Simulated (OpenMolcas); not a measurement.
# Os³⁺ among point charges: CASSCF and CASPT2 levels and susceptibility, part 2 of 2

Aim: the splitting of the states of Os³⁺ in the field of 3 point charges, its lowest levels with spin-orbit coupling and its magnetic susceptibility.

OpenMolcas 26.06; ANO-RCC-VDZP, DKH2, active space 5 electrons in 5 orbitals (5d), orbitals: per spin and parity. Surroundings: 3 point charges of -1 e arranged as a planar triangle (D3h), 2.19 Å from the ion. The steps go on from the part before.

## Step 7: CASPT2: IPEA 0.25, imaginary shift 0.1 (closed shells correlated: 4f 5s 5p)

a.inp reads:

```
>>> COPY JOB001 $Project.JobIph
&CASPT2
Multistate=1 1
Frozen=23
IPEA=0.25
Imaginary=0.1
MaxIter=60
WThr=0.0 0.3 0.05
PrWF=0.5
NoMix
>>> COPY JOB002 $Project.JobIph
&CASPT2
Multistate=24 1 2 3 4 5 6 7 8 9 10 11 12 13 14 15 16 17 18 19 20 21 22
23 24
NoMult
Frozen=23
IPEA=0.25
Imaginary=0.1
MaxIter=60
WThr=0.0 0.3 0.05
PrWF=0.5
NoMix
>>> COPY JOB003 $Project.JobIph
&CASPT2
Multistate=75 1 2 3 4 5 6 7 8 9 10 11 12 13 14 15 16 17 18 19 20 21 22
23 24 25 26 27 28 29 30 31 32 33 34 35 36 37 38 39 40 41 42 43 44 45 46
47 48 49 50 51 52 53 54 55 56 57 58 59 60 61 62 63 64 65 66 67 68 69 70
71 72 73 74 75
NoMult
Frozen=23
IPEA=0.25
Imaginary=0.1
MaxIter=60
WThr=0.0 0.3 0.05
PrWF=0.5
NoMix
```

Command:

```sh
> OMP_NUM_THREADS=1 MOLCAS_MEM=1689 MOLCAS_PROJECT=a pymolcas a.inp > a.log
```

Output:

```text
Orbital specifications:
      -----------------------

      Symmetry species                           1
                                                 a
      Frozen orbitals                           23
      Inactive orbitals                         11
      Active orbitals                            5
      Secondary orbitals                        29
      Deleted orbitals                           0
      Number of basis functions                 68
Type of calculation                        SS-CASPT2
      Fock operator                              state-specific
      IPEA shift                                 0.25
      Real shift                                 0.00
      Imaginary shift                            0.10
      The input orbitals will be transformed to quasi-canonical
Reference energy:      -17237.9984808304
      E2 (Non-variational):      -0.7055632129
      Shift correction:          -0.0001094651
      E2 (Variational):          -0.7056726780
      Total energy:          -17238.7041535083
      Residual norm:              0.0000001044
      Reference weight:           0.93181
      Contributions to the CASPT2 correlation energy
      Active & Virtual Only:         -0.0363425616
      One Inactive Excited:          -0.1747376736
      Two Inactive Excited:          -0.4944829777
::    CASPT2 Root  1     Total energy: -17238.70415351
Orbital specifications:
      -----------------------

      Symmetry species                           1
                                                 a
      Frozen orbitals                           23
      Inactive orbitals                         11
      Active orbitals                            5
      Secondary orbitals                        29
      Deleted orbitals                           0
      Number of basis functions                 68
Type of calculation                        SS-CASPT2
      Fock operator                              state-specific
      IPEA shift                                 0.25
      Real shift                                 0.00
      Imaginary shift                            0.10
      The input orbitals will be transformed to quasi-canonical
Reference energy:      -17237.8948460786
      E2 (Non-variational):      -0.7124802404
      Shift correction:          -0.0001339483
      E2 (Variational):          -0.7126141887
      Total energy:          -17238.6074602672
      Residual norm:              0.0000002573
      Reference weight:           0.92921
      Contributions to the CASPT2 correlation energy
      Active & Virtual Only:         -0.0411454176
      One Inactive Excited:          -0.1751504408
      Two Inactive Excited:          -0.4961843820
Reference energy:      -17237.8947037475
      E2 (Non-variational):      -0.7125453094
      Shift correction:          -0.0001353310
      E2 (Variational):          -0.7126806404
      Total energy:          -17238.6073843879
      Residual norm:              0.0000002565
      Reference weight:           0.92912
      Contributions to the CASPT2 correlation energy
      Active & Virtual Only:         -0.0412137085
      One Inactive Excited:          -0.1751441821
      Two Inactive Excited:          -0.4961874188
::    CASPT2 Root  1     Total energy: -17238.60746027
::    CASPT2 Root  2     Total energy: -17238.60738439
::    CASPT2 Root  3     Total energy: -17238.60426272
::    CASPT2 Root  4     Total energy: -17238.60418978
::    CASPT2 Root  5     Total energy: -17238.60066299
::    CASPT2 Root  6     Total energy: -17238.60063171
::    CASPT2 Root  7     Total energy: -17238.60006403
::    CASPT2 Root  8     Total energy: -17238.60006380
::    CASPT2 Root  9     Total energy: -17238.59650891
::    CASPT2 Root 10     Total energy: -17238.59938084
::    CASPT2 Root 11     Total energy: -17238.59938177
::    CASPT2 Root 12     Total energy: -17238.58651462
::    CASPT2 Root 13     Total energy: -17238.58360588
::    CASPT2 Root 14     Total energy: -17238.58105922
::    CASPT2 Root 15     Total energy: -17238.58107646
::    CASPT2 Root 16     Total energy: -17238.56733674
::    CASPT2 Root 17     Total energy: -17238.56733695
::    CASPT2 Root 18     Total energy: -17238.53084291
::    CASPT2 Root 19     Total energy: -17238.52185259
::    CASPT2 Root 20     Total energy: -17238.52185200
::    CASPT2 Root 21     Total energy: -17238.52020346
::    CASPT2 Root 22     Total energy: -17238.52012568
::    CASPT2 Root 23     Total energy: -17238.51079762
::    CASPT2 Root 24     Total energy: -17238.51089287
Orbital specifications:
      -----------------------

      Symmetry species                           1
                                                 a
      Frozen orbitals                           23
      Inactive orbitals                         11
      Active orbitals                            5
      Secondary orbitals                        29
      Deleted orbitals                           0
      Number of basis functions                 68
Type of calculation                        SS-CASPT2
      Fock operator                              state-specific
      IPEA shift                                 0.25
      Real shift                                 0.00
      Imaginary shift                            0.10
      The input orbitals will be transformed to quasi-canonical
Reference energy:      -17237.8409545432
      E2 (Non-variational):      -0.7114886683
      Shift correction:          -0.0001245446
      E2 (Variational):          -0.7116132129
      Total energy:          -17238.5525677561
      Residual norm:              0.0000001154
      Reference weight:           0.92986
      Contributions to the CASPT2 correlation energy
      Active & Virtual Only:         -0.0397541911
      One Inactive Excited:          -0.1775121000
      Two Inactive Excited:          -0.4942223773
Reference energy:      -17237.8409545410
      E2 (Non-variational):      -0.7113876404
      Shift correction:          -0.0001245428
      E2 (Variational):          -0.7115121832
      Total energy:          -17238.5524667242
      Residual norm:              0.0000001159
      Reference weight:           0.92990
      Contributions to the CASPT2 correlation energy
      Active & Virtual Only:         -0.0397445307
      One Inactive Excited:          -0.1774258790
      Two Inactive Excited:          -0.4942172307
::    CASPT2 Root  1     Total energy: -17238.55256776
::    CASPT2 Root  2     Total energy: -17238.55246672
::    CASPT2 Root  3     Total energy: -17238.55266451
::    CASPT2 Root  4     Total energy: -17238.55263445
::    CASPT2 Root  5     Total energy: -17238.55269332
::    CASPT2 Root  6     Total energy: -17238.55266843
::    CASPT2 Root  7     Total energy: -17238.55236454
::    CASPT2 Root  8     Total energy: -17238.55194855
::    CASPT2 Root  9     Total energy: -17238.55194488
::    CASPT2 Root 10     Total energy: -17238.55052546
::    CASPT2 Root 11     Total energy: -17238.55050908
::    CASPT2 Root 12     Total energy: -17238.54969504
::    CASPT2 Root 13     Total energy: -17238.54969506
::    CASPT2 Root 14     Total energy: -17238.54665117
::    CASPT2 Root 15     Total energy: -17238.54667160
::    CASPT2 Root 16     Total energy: -17238.54473851
::    CASPT2 Root 17     Total energy: -17238.54471144
::    CASPT2 Root 18     Total energy: -17238.54428045
::    CASPT2 Root 19     Total energy: -17238.54428577
::    CASPT2 Root 20     Total energy: -17238.53890436
::    CASPT2 Root 21     Total energy: -17238.53822208
::    CASPT2 Root 22     Total energy: -17238.53470087
::    CASPT2 Root 23     Total energy: -17238.53469280
::    CASPT2 Root 24     Total energy: -17238.53030416
::    CASPT2 Root 25     Total energy: -17238.53030978
::    CASPT2 Root 26     Total energy: -17238.52880602
::    CASPT2 Root 27     Total energy: -17238.52879643
::    CASPT2 Root 28     Total energy: -17238.53340089
::    CASPT2 Root 29     Total energy: -17238.53340083
::    CASPT2 Root 30     Total energy: -17238.52967279
```

Time for this run: 37 s (1 thread of Arm Neoverse V1, shared host).

SS-CASPT2: lowest energy less the reference's lowest, -0.7057 hartree; reference weights 0.917 to 0.932.

Spin-free states, with their symmetry labels:

```
  state  degeneracy  E (cm-1)  free-ion L (%)
    6A1           1         0         S (100)
    4A2           1     21222          G (90)
    4A1           1     21238          G (90)
     4E           2     21931          G (89)
     4E           2     22717         G (100)
     4E           2     22845          G (64)
     4E           2     22995          D (38)
    4A1           1     23625          G (95)
    4A2           1     25819         P (100)
    4A1           1     26457          D (95)
     4E           2     27014          D (82)
     4E           2     30028          P (54)
     2E           2     33244          I (94)
    2A1           1     33248          I (88)
    2A2           1     33255          I (88)
     2E           2     33280          I (87)
    2A1           1     33314          I (94)
     2E           2     33406          I (90)
doublet           2     33719         I (100)
     2E           2     33900          I (98)
     2E           2     34566          D (63)
    2A1           1     34988          F (89)
    2A2           1     34993          F (89)
     2E           2     35087          D (34)
```

With spin-orbit coupling:

| E (cm-1) | Degeneracy | Label | 2S+1 | g |
| --- | --- | --- | --- | --- |
| 0 | 2 | E1/2 | 6 | 1.94 5.80 5.80 |
| 160 | 2 | E3/2 | 6 | 0.00 0.00 5.83 |
| 440 | 2 | E1/2 | 6 | 0.00 0.00 9.76 |
| 15330 | 2 | E1/2 | 4 | 0.85 3.47 3.47 |
| 16550 | 2 | E3/2 | 4 | 0.00 0.00 2.19 |
| 18980 | 2 | E1/2 | 4 | 1.77 3.46 3.46 |
| 19620 | 2 | E1/2 | 4 | 0.02 0.02 4.16 |
| 20510 | 2 | E3/2 | 4 | 0.00 0.00 2.76 |
| 20630 | 2 | E1/2 | 4 | 0.06 0.06 4.36 |
| 21540 | 2 | E1/2 | 4 | 0.06 0.06 7.71 |
| 21650 | 2 | E1/2 | 4 | 1.67 1.67 2.00 |
| 21990 | 2 | E3/2 | 4 | 0.00 0.00 3.93 |
| 22450 | 2 | E3/2 | 4 | 0.00 0.00 10.89 |
| 22640 | 2 | E1/2 | 4 | 0.04 0.04 5.88 |
| 22850 | 2 | E3/2 | 4 | 0.00 0.00 3.52 |
| 23030 | 2 | E1/2 | 4 | 0.09 0.09 0.64 |
| 23380 | 2 | E1/2 | 4 | 0.01 0.01 6.83 |
| 23410 | 2 | E1/2 | 4 | 0.10 0.41 0.41 |
| 23680 | 2 | E1/2 | 4 | 0.00 0.00 13.61 |
| 23870 | 2 | E1/2 | 4 | 1.17 1.17 2.53 |
| 24690 | 2 | E1/2 | 4 | 0.22 0.22 7.57 |
| 24720 | 2 | E3/2 | 4 | 0.00 0.00 5.46 |
| 24730 | 2 | E1/2 | 4 | 0.23 0.23 9.57 |
| 25430 | 2 | E3/2 | 4 | 0.00 0.00 2.89 |

Powder χT (cm³ K/mol): 2.25 at 2 K, 2.30 at 5 K, 2.39 at 10 K, 2.55 at 20 K, 3.02 at 50 K, 3.51 at 100 K, 3.73 at 150 K, 3.85 at 200 K, 3.92 at 250 K, 3.97 at 300 K.

## Step 8: The methods side by side

A. CASSCF
B. SS-CASPT2, IPEA 0.25, imaginary shift 0.1 (closed shells correlated: 4f 5s 5p)

```
method  ground state  first gap with spin-orbit (cm-1)  χT at 300 K
     A           6A1                             125.4         4.07
     B           6A1                             158.4         3.97
```

## Step 9: What came out

This closing draws on all 2 parts.

```
                 quantity                                                                           value
                   method  SS-CASPT2, IPEA 0.25, imaginary shift 0.1 (closed shells correlated: 4f 5s 5p)
   spin-free ground state                                                 6A1, 1-fold in its orbital part
             lowest level                                               2-fold E1/2, g = 1.94, 5.80, 5.80
               next level                                                                      158.4 cm⁻¹
              χT at 300 K                                                                  3.97 cm³ K/mol
effective moment at 300 K                                                                         5.64 μB
```

Cost by method:

```
                                                 method  time of its own steps  time with the reference
                                              A. CASSCF                   30 s                     30 s
B. SS-CASPT2, IPEA 0.25, imaginary shift 0.1, +4f 5s 5p                   37 s                     67 s
```

Times are of one thread on a shared host.

The spin-free ground state (6A1) comes to 100 % from free-ion S terms and keeps the highest spin of the shell. χT at 300 K is 3.97, against 4.39 cm³ K/mol for the spin alone, so spin-orbit coupling lowers it. An active space of the d shell alone favours high spin; real ions in strong fields can be low spin. CASPT2 does not keep the components of a term degenerate, and the means are used. The field of point charges can differ much from that of real complexes. With metal d orbitals alone active, the gaps between spin states are rough; where two lie within a few thousand cm-1, their order is open. Point charges carry no covalency, so the field is a model and not that of real ligands.
